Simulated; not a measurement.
# Ta: energy landscapes

Aim: for Ta, get the zone-centre phonons and freeze in mode 4 at growing amplitude.

Method: DFT PBEsol, scalar-relativistic, plane waves, PAW.

### Step 1. The structure to begin with

The structure is cubic, space group Im-3m (No. 229). The conventional cell has a = 3.303 Å, b = 3.303 Å, c = 3.303 Å, α = 90.00°, β = 90.00°, γ = 90.00°. Ta (site symmetry m-3m) is surrounded by 8 Ta at 2.86 Å.

Structure file:

```cif
data_structure
_symmetry_space_group_name_H-M 'P 1'
_symmetry_Int_Tables_number 1
_cell_length_a 2.8601
_cell_length_b 2.8601
_cell_length_c 4.6705
_cell_angle_alpha 90.000
_cell_angle_beta 90.000
_cell_angle_gamma 109.471
_cell_volume 36.02
loop_
_atom_site_label
_atom_site_type_symbol
_atom_site_fract_x
_atom_site_fract_y
_atom_site_fract_z
_atom_site_occupancy
Ta1 Ta 0.00000 0.00000 0.00000 1
Ta2 Ta 0.50000 0.50000 0.50000 1
```

The cell is taken as given, not relaxed at this level.

### Step 2. The reference: the undisturbed cell on the scan's mesh

The input, input.yaml:

```yaml
crystal:
  lattice:
    - [-1.65128, 1.65128, 1.65128]
    - [1.65128, -1.65128, 1.65128]
    - [3.30256, 3.30256, 0.0]
  atoms:
    - { symbol: Ta, position: [0.0, 0.0, 0.0] }
    - { symbol: Ta, position: [0.5, 0.5, 0.5] }
basis:
  ecutwfc: 420
kpoints:
  mp_grid: { grid: [18, 18, 10] }
hamiltonian:
  xc: pbesol
scf:
  occupations: { method: gaussian, width: 0.15 }
output:
  forces: true
  stress: true
  eigenvalues: true
  write_density: true
  write_potential: true
  elf: true
  volumetric_format: npy
```

Command:

```
dft run input.yaml --threads 2 --pin off --max-ram 5120MiB --backend cpu --events-out ev --progress --plain --runs-dir out
```

What it wrote:

```text
Warning: RAYON_NUM_THREADS=2 ignored (pool sized by the plan → 2); use --threads N
Engine: dft, x86_64-unknown-linux-gnu
Pseudopotentials: kind: paw
Pseudopotential: Ta, paw, valence charge 13, recommended cutoff 420 eV (normal), Ta.paw
Functional definition: PBEsol
  exchange = pbesol_x
  correlation = pbesol_c
Crystal: 2 atoms, lattice volume = 36.021 Å³
Basis set: ecut = 420 eV, 709 PW (Γ), exchange–correlation on 40×40×64 points (8 copies of the dense FFT grid, shifted against one another)
Bands: 17, of which v1, the nominal top of the filled ones, is band 13 counted from 1 (12 counted from 0)
Symmetry: 16 space group operations
Space group: Im-3m (ITA 229), of the structure as read, at distance tolerance 3.3e-5 Å
k-points: 546 of 3240
Non-local potential: Ta, projectors of the file, l = 0: 3, l = 1: 2, l = 2: 2, l = 3: 1
PAW form: soft (Blöchl's): semilocal exchange-correlation on the pseudo side does not see the compensation charge
PAW frozen core: Ta, regenerated for the run's functional, and the local potential with it (the file was generated under x = pbe(κ = 0.804, μ = 0.2195149727645171), c = pbe(β = 0.06672455060314922))
PAW one-centre angular grid: Ta, 590 points (default); XC on 64 Gauss nodes
Initial density: superposition of atomic densities (neutral atoms: chi_scale 0, normalization atom), corrected by the library's trained network
Initial wavefunctions: pseudopotential atomic-orbital guess
Functional: x = pbesol(κ = 0.804, μ = 0.12345679012345678), c = pbesol(β = 0.046)
SCF iter   1: F=—  HF=-19613.004392 eV  |F-HF|=—  |Δ(HF+E_count)|=         —  Δρ=2.20e-3  dr2=4.60e-4  ethr=1.77e-3  ⟨swp⟩=5.0  Hψ=40391  notcnv=0
preconditioner: auto → none  [metal: Δε(μ)=0.004 eV  Ē_g=4.998 eV  σ=0.150 eV  W_gap=0.02  n_scr=6 (ndim 8)  ℏωp=19.6 eV  f_vac=0.000  D(μ)=2.59/eV (n_scr^D=30)  sad-step TF]
SCF iter   2: F=—  HF=-19613.004651 eV  |F-HF|=—  |Δ(HF+E_count)|=   2.58e-4  Δρ=1.18e-3  dr2=1.48e-4  ethr=1.77e-6  ⟨swp⟩=2.6  Hψ=21202  notcnv=0
SCF iter   3: F=—  HF=-19613.004755 eV  |F-HF|=—  |Δ(HF+E_count)|=   1.04e-4  Δρ=3.27e-4  dr2=2.25e-5  ethr=5.70e-7  ⟨swp⟩=2.6  Hψ=14274  notcnv=0
SCF iter   4: F=—  HF=-19613.004751 eV  |F-HF|=—  |Δ(HF+E_count)|=   4.05e-6  Δρ=1.27e-4  dr2=2.46e-6  ethr=8.67e-8  ⟨swp⟩=2.6  Hψ=16192  notcnv=0
SCF iter   5: F=—  HF=-19613.004750 eV  |F-HF|=—  |Δ(HF+E_count)|=   1.07e-6  Δρ=4.37e-5  dr2=2.39e-7  ethr=9.46e-9  ⟨swp⟩=2.0  Hψ=16392  notcnv=0
SCF iter   6: F=-19613.004750 eV  HF=-19613.004750 eV  |F-HF|=8.00e-11  |Δ(HF+E_count)|=   1.01e-7  Δρ=7.04e-7  dr2=9.42e-11  ethr=3.85e-10  ⟨swp⟩=8.4  Hψ=55141  notcnv=0
SCF 1 converged in 6 iterations: F = -19613.004750 eV  dr2 = 9.42e-11
SCF converged after 6 iterations
Free energy (F): -19613.004750 eV
Harris-Foulkes:  -19613.004750 eV  (|F-HF|=8.00e-11)
Internal energy: -19612.975583 eV  (E = F + TS)
E sigma→0 (E₀):  -19612.990166 eV
Entropy (-TS):   -0.029166 eV (-14.583 meV/atom)
Fermi energy:    18.473776 eV
--- Per-component energies (eV) ---
  E_band       = -210.496572
  E_kinetic    = 731.975307
  E_local      = -1100.153715  (includes V_loc(G=0)·N_el)
  E_nonlocal   = 35.114790
  E_hartree    = 380.158566
  E_xc         = -433.776910
  E_vxc        = -407.377471  (∫ρ·V_xc dr)
  E_paw        = -16545.098337  (= ΣΔE_a)
  E_vpaw       = -230.372651  (= ΣTr[D̂ρ^β])
  E_aug_tail   = 0.000310  (compensation charges beyond the density's cutoff)
  E_ewald      = -2681.622887
  E_core_change = 0.427293  (= ΣΔE_core)
  E_smearing   = -0.029166  (= −TS)
  E_closure    = 0.000000  (closes the sum)
  Σ components = -19613.004750   (vs F -19613.004750, Δ=0.00e0)
--- Forces (eV/Å), atoms counted from 1 ---
  atom   1  Ta     0.00000000     0.00000000     0.00000000
  atom   2  Ta     0.00000000     0.00000000     0.00000000
  max |Σ_I F_I| component: 1.85e-29 eV/Å
--- Stress (GPa, compression-positive) ---
       -3.891687       0.139504       0.000000
        0.139504      -3.891687       0.000000
        0.000000      -0.000000      -3.922915
  P = ⅓ Tr σ = -3.9021 GPa (-39.021 kbar)
--- Band table (eV; the first three rows and the last of 546) ---
  k-point 0: bands = ["-48.5705", "-48.4539", "-15.6964", "-14.8939", "-14.5199", "-14.5126", "-14.5122", "-14.5119", "10.5630", "14.0876", "16.9193", "19.1928", "19.1930", "19.1933", "20.0836", "22.3442", "22.4630"]
  k-point 1: bands = ["-48.5677", "-48.4568", "-15.6696", "-14.8849", "-14.5434", "-14.5219", "-14.5197", "-14.5127", "10.6749", "14.0834", "16.9631", "19.1193", "19.1733", "19.3033", "19.7959", "22.3396", "22.3961"]
  k-point 2: bands = ["-48.5595", "-48.4652", "-15.5912", "-14.8587", "-14.6340", "-14.5500", "-14.5192", "-14.5132", "11.0015", "14.0384", "17.0927", "18.9137", "19.0928", "19.1786", "19.6305", "22.0624", "22.4139"]
  k-point 545: bands = ["-48.4108", "-48.4108", "-15.5202", "-15.5202", "-15.1204", "-15.1204", "-14.9414", "-14.9414", "15.5227", "15.5227", "16.5728", "16.5728", "19.5863", "19.5863", "20.1906", "20.1906", "25.7808"]
```

Wall time 10 s (2 threads of Intel Xeon Platinum 8259CL at 2.50GHz (Skylake/Cascade Lake), shared host); peak memory 0.57 GiB.

Density in a lattice plane of the grid's cell (edges 2.86 and 4.67 Å, at 0.000 of the third edge), which holds Ta.

Values in e/Å³, 12 rows by 8 columns:
```
4.54 3.93 1.60 0.42 0.29 0.42 1.60 3.93
1.85 1.25 0.50 0.28 0.25 0.28 0.50 1.25
0.36 0.32 0.27 0.24 0.23 0.24 0.27 0.32
0.25 0.25 0.25 0.25 0.25 0.25 0.25 0.25
0.23 0.24 0.26 0.28 0.28 0.28 0.26 0.24
0.22 0.23 0.26 0.30 0.30 0.30 0.26 0.23
0.23 0.24 0.26 0.28 0.28 0.28 0.26 0.24
0.25 0.25 0.25 0.25 0.25 0.25 0.25 0.25
0.36 0.32 0.27 0.24 0.23 0.24 0.27 0.32
1.85 1.25 0.50 0.28 0.25 0.28 0.50 1.25
4.54 3.93 1.60 0.42 0.29 0.42 1.60 3.93
3.10 4.46 2.44 0.56 0.32 0.56 2.44 4.46
```
Columns run along the first of these edges and rows up along the second, over one cell in 8 and 12 even steps from the bottom left corner. Atoms in the plane (fractional): Ta at (0.00, 0.00).

ELF in the same plane.

Values, 12 rows by 8 columns:
```
0.53 0.70 0.54 0.23 0.32 0.23 0.54 0.70
0.62 0.47 0.21 0.29 0.45 0.29 0.21 0.47
0.21 0.22 0.31 0.47 0.54 0.47 0.31 0.22
0.46 0.46 0.46 0.46 0.46 0.46 0.46 0.46
0.46 0.43 0.37 0.35 0.34 0.35 0.37 0.43
0.40 0.36 0.31 0.30 0.30 0.30 0.31 0.36
0.46 0.43 0.37 0.35 0.34 0.35 0.37 0.43
0.46 0.46 0.46 0.46 0.46 0.46 0.46 0.46
0.21 0.22 0.31 0.47 0.54 0.47 0.31 0.22
0.62 0.47 0.21 0.29 0.45 0.29 0.21 0.47
0.53 0.70 0.54 0.23 0.32 0.23 0.54 0.70
0.00 0.48 0.67 0.27 0.28 0.27 0.67 0.48
```
Columns run along the first of these edges and rows up along the second, over one cell in 8 and 12 even steps from the bottom left corner. Atoms in the plane (fractional): Ta at (0.00, 0.00).

Both are smooth fields of the valence electrons: close to the nuclei they are not physical.

Maxima of ELF outside the ion cores: 0.55 between the atoms, 1.8 Å from Ta.

The cell is repeated 2 times, 2 atoms in all. Reference values: F = -19613.0047 eV; pressure -3.90 GPa; largest force 0.000 eV/Å; gap on the mesh none (metal).

### Step 3. Zone-centre phonons by finite displacements

input.yaml: that of step 2 with these lines changed.

```diff
@@ -17,8 +17,8 @@
 output:
-  forces: true
-  stress: true
   eigenvalues: true
-  write_density: true
-  write_potential: true
-  elf: true
-  volumetric_format: npy
+phonons:
+  method: fd
+  supercell: [1, 1, 1]
+  amplitude: 0.02
+  eigenvectors: true
+  dielectric: false
```

Command:

```
dft run input.yaml --threads 2 --pin off --max-ram 5120MiB --backend cpu --events-out ev --progress --plain --runs-dir out
```

What it wrote, cut to the lines that bear on the results:

```text
Warning: RAYON_NUM_THREADS=2 ignored (pool sized by the plan → 2); use --threads N
[...]
[... 3 set-up lines as earlier in the session ...]
[...]
Crystal: 2 atoms, lattice volume = 36.021 Å³
Basis set: ecut = 420 eV, 709 PW (Γ), exchange–correlation on 40×40×64 points (8 copies of the dense FFT grid, shifted against one another)
Bands: 17, of which v1, the nominal top of the filled ones, is band 13 counted from 1 (12 counted from 0)
[... 1 set-up line as earlier in the session ...]
k-points: 546 of 3240
[...]
SCF iter   1: F=—  HF=-19613.004392 eV  |F-HF|=—  |Δ(HF+E_count)|=         —  Δρ=2.20e-3  dr2=4.60e-4  ethr=1.77e-3  ⟨swp⟩=5.0  Hψ=40391  notcnv=0
[...]
Symmetry: 2 space group operations
[...]
  atom   2  Ta     0.00000000     0.00000000    -0.00000000
[...]
--- Band table (eV; the first three rows and the last of 546) ---
  k-point 0: bands = ["-48.5705", "-48.4539", "-15.6964", "-14.8939", "-14.5199", "-14.5126", "-14.5122", "-14.5119", "10.5630", "14.0876", "16.9193", "19.1928", "19.1930", "19.1933", "20.0836", "22.3442", "22.4630"]
[...]
--- Phonons: 2 displaced members + reference (amplitude 0.02 Å, Σ member SCF iterations 14) ---
  symmetry images taken by strict's conditions (phonons.symmetry_images: auto; settled by no image being taken that strict refuses)
  ASR residual: 2.088e-4 → 0.000e0 eV/Å²; symmetrization residual: 8.882e-16 eV/Å²
  largest component of a force at the reference: 1.3e-29 eV/Å
  ASR residual per site (eV/Å²): 2.09e-4 2.09e-4
  Γ frequencies (cm⁻¹): 0.00 0.00 0.00 90.64 136.32 143.21
  density of states and harmonic sums: on the 23×23×13 q-mesh, interpolated from the force constants of a 1×1×1 supercell (no non-analytic term)
  largest difference from the sums on the solved wave vectors: F 6.83e-1 eV, S 9.41e-4 and C_V 2.58e-4 eV/K
[...]
```

Run time: 44 s. Hardware: 2 threads of Intel Xeon Platinum 8259CL at 2.50GHz (Skylake/Cascade Lake), shared host; peak memory 0.95 GiB.

The modes, lowest first (cm⁻¹, without the LO–TO term): 1: 0, 2: 0, 3: 0, 4: 91, 5: 136, 6: 143. The cell doubles the primitive one, so its zone centre also holds the primitive cell's point q = (0, 0, 1/2). Three modes near zero are the rigid translations.

### Step 4. Next: freezing in a mode

Mode 4 of the phonon run on this cell, counted from the lowest, is frozen in: each atom moves by x times its row below, so x is the largest displacement.

```
atom      ux      uy     uz
 Ta1  -0.707   0.707  0.000
 Ta2   0.707  -0.707  0.000
```

### Step 5. Point x = -0.120 Å

The input, input.yaml:

```yaml
crystal:
  lattice:
    - [-1.65128, 1.65128, 1.65128]
    - [1.65128, -1.65128, 1.65128]
    - [3.30256, 3.30256, 0.0]
  atoms:
    - { symbol: Ta, position: [-0.0256930423, 0.0256930423, 0.0] }
    - { symbol: Ta, position: [0.5256930423, 0.4743069577, 0.5] }
basis:
  ecutwfc: 420
kpoints:
  mp_grid: { grid: [18, 18, 10] }
hamiltonian:
  xc: pbesol
scf:
  occupations: { method: gaussian, width: 0.15 }
output:
  forces: true
  stress: true
  eigenvalues: true
```

Command:

```
dft run input.yaml --threads 2 --pin off --max-ram 5120MiB --backend cpu --events-out ev --progress --plain --runs-dir out
```

What it wrote, cut to the lines that bear on the results:

```text
Warning: RAYON_NUM_THREADS=2 ignored (pool sized by the plan → 2); use --threads N
[...]
[... 3 set-up lines as earlier in the session ...]
[...]
Crystal: 2 atoms, lattice volume = 36.021 Å³
Basis set: ecut = 420 eV, 709 PW (Γ), exchange–correlation on 40×40×64 points (8 copies of the dense FFT grid, shifted against one another)
Bands: 17, of which v1, the nominal top of the filled ones, is band 13 counted from 1 (12 counted from 0)
Symmetry: 8 space group operations
Space group: Cmcm (ITA 63), of the structure as read, at distance tolerance 3.3e-5 Å
k-points: 546 of 3240
[...]
SCF iter   1: F=—  HF=-19612.927971 eV  |F-HF|=—  |Δ(HF+E_count)|=         —  Δρ=2.77e-3  dr2=1.30e-3  ethr=1.77e-3  ⟨swp⟩=5.0  Hψ=40337  notcnv=0
[...]
SCF iter   6: F=-19612.927990 eV  HF=-19612.927990 eV  |F-HF|=1.17e-9  |Δ(HF+E_count)|=   4.22e-8  Δρ=2.52e-6  dr2=1.47e-9  ethr=3.85e-10  ⟨swp⟩=4.6  Hψ=34898  notcnv=0
[...]
SCF converged after 6 iterations
Free energy (F): -19612.927990 eV
[...]
E sigma→0 (E₀):  -19612.912298 eV
Entropy (-TS):   -0.031384 eV (-15.692 meV/atom)
Fermi energy:    18.567933 eV
[...]
--- Forces (eV/Å), atoms counted from 1 ---
  atom   1  Ta    -0.43320329     0.43320329     0.00000000
  atom   2  Ta     0.43320329    -0.43320329     0.00000000
[...]
--- Stress (GPa, compression-positive) ---
       -3.095621       0.089196       0.000000
        0.089196      -3.095621       0.000000
        0.000000       0.000000      -3.110171
  P = ⅓ Tr σ = -3.1005 GPa (-31.005 kbar)
--- Band table (eV; the first three rows and the last of 546) ---
  k-point 0: bands = ["-48.5653", "-48.4491", "-15.6882", "-14.8794", "-14.5324", "-14.5198", "-14.5050", "-14.4980", "10.5639", "14.0891", "16.9624", "19.1040", "19.3249", "19.3276", "20.0915", "22.2250", "22.2568"]
[...]
```

Run time: 7.2 s. Hardware: 2 threads of Intel Xeon Platinum 8259CL at 2.50GHz (Skylake/Cascade Lake), shared host; peak memory 0.58 GiB.

### Step 6. Point x = 0.090 Å

input.yaml: that of step 5 with these lines changed.

```diff
@@ -6,4 +6,4 @@
   atoms:
-    - { symbol: Ta, position: [-0.0256930423, 0.0256930423, 0.0] }
-    - { symbol: Ta, position: [0.5256930423, 0.4743069577, 0.5] }
+    - { symbol: Ta, position: [0.0192697817, -0.0192697817, 0.0] }
+    - { symbol: Ta, position: [0.4807302183, 0.5192697817, 0.5] }
 basis:
```

Command:

```
dft run input.yaml --threads 2 --pin off --max-ram 5120MiB --backend cpu --events-out ev --progress --plain --runs-dir out
```

What it wrote, cut to the lines that bear on the results:

```text
[...]
SCF converged after 6 iterations
Free energy (F): -19612.960825 eV
[...]
E sigma→0 (E₀):  -19612.945347 eV
Entropy (-TS):   -0.030957 eV (-15.478 meV/atom)
Fermi energy:    18.529147 eV
[...]
--- Forces (eV/Å), atoms counted from 1 ---
  atom   1  Ta     0.33861425    -0.33861425     0.00000000
  atom   2  Ta    -0.33861425     0.33861425     0.00000000
[...]
--- Stress (GPa, compression-positive) ---
       -3.468142       0.061390       0.000000
        0.061390      -3.468142       0.000000
        0.000000       0.000000      -3.426252
  P = ⅓ Tr σ = -3.4542 GPa (-34.542 kbar)
--- Band table (eV; the first three rows and the last of 546) ---
  k-point 0: bands = ["-48.5673", "-48.4509", "-15.6912", "-14.8854", "-14.5268", "-14.5162", "-14.5078", "-14.5040", "10.5635", "14.0885", "16.9437", "19.1424", "19.2692", "19.2695", "20.0880", "22.2758", "22.3442"]
[...]
```

Wall time 8.4 s (2 threads of Intel Xeon Platinum 8259CL at 2.50GHz (Skylake/Cascade Lake), shared host); peak memory 0.57 GiB.

### Step 7. x = -0.060 Å

input.yaml: that of step 6 with these lines changed.

```diff
@@ -6,4 +6,4 @@
   atoms:
-    - { symbol: Ta, position: [0.0192697817, -0.0192697817, 0.0] }
-    - { symbol: Ta, position: [0.4807302183, 0.5192697817, 0.5] }
+    - { symbol: Ta, position: [-0.0128465211, 0.0128465211, 0.0] }
+    - { symbol: Ta, position: [0.5128465211, 0.4871534789, 0.5] }
 basis:
```

Command:

```
dft run input.yaml --threads 2 --pin off --max-ram 5120MiB --backend cpu --events-out ev --progress --plain --runs-dir out
```

What it wrote, cut to the lines that bear on the results:

```text
Warning: RAYON_NUM_THREADS=2 ignored (pool sized by the plan → 2); use --threads N
[...]
[... 3 set-up lines as earlier in the session ...]
[...]
Crystal: 2 atoms, lattice volume = 36.021 Å³
Basis set: ecut = 420 eV, 709 PW (Γ), exchange–correlation on 40×40×64 points (8 copies of the dense FFT grid, shifted against one another)
Bands: 17, of which v1, the nominal top of the filled ones, is band 13 counted from 1 (12 counted from 0)
[... 2 set-up lines as earlier in the session ...]
k-points: 546 of 3240
[...]
SCF iter   1: F=—  HF=-19612.984781 eV  |F-HF|=—  |Δ(HF+E_count)|=         —  Δρ=2.31e-3  dr2=5.94e-4  ethr=1.77e-3  ⟨swp⟩=5.0  Hψ=40393  notcnv=0
[...]
SCF iter   6: F=-19612.985079 eV  HF=-19612.985079 eV  |F-HF|=1.18e-9  |Δ(HF+E_count)|=   1.04e-7  Δρ=2.76e-6  dr2=1.49e-9  ethr=3.85e-10  ⟨swp⟩=4.6  Hψ=35192  notcnv=0
[...]
SCF converged after 6 iterations
Free energy (F): -19612.985079 eV
[...]
E sigma→0 (E₀):  -19612.970098 eV
Entropy (-TS):   -0.029961 eV (-14.980 meV/atom)
Fermi energy:    18.499540 eV
[...]
--- Forces (eV/Å), atoms counted from 1 ---
  atom   1  Ta    -0.23111645     0.23111645     0.00000000
  atom   2  Ta     0.23111645    -0.23111645     0.00000000
[...]
--- Stress (GPa, compression-positive) ---
       -3.730562       0.084255       0.000000
        0.084255      -3.730562       0.000000
        0.000000       0.000000      -3.676966
  P = ⅓ Tr σ = -3.7127 GPa (-37.127 kbar)
--- Band table (eV; the first three rows and the last of 546) ---
  k-point 0: bands = ["-48.5688", "-48.4523", "-15.6938", "-14.8899", "-14.5228", "-14.5137", "-14.5100", "-14.5085", "10.5632", "14.0881", "16.9302", "19.1704", "19.2272", "19.2278", "20.0855", "22.3135", "22.4093"]
[...]
```

Wall time 8.4 s (2 threads of Intel Xeon Platinum 8259CL at 2.50GHz (Skylake/Cascade Lake), shared host); peak memory 0.57 GiB.

(Part 1 of 2 ends here.)
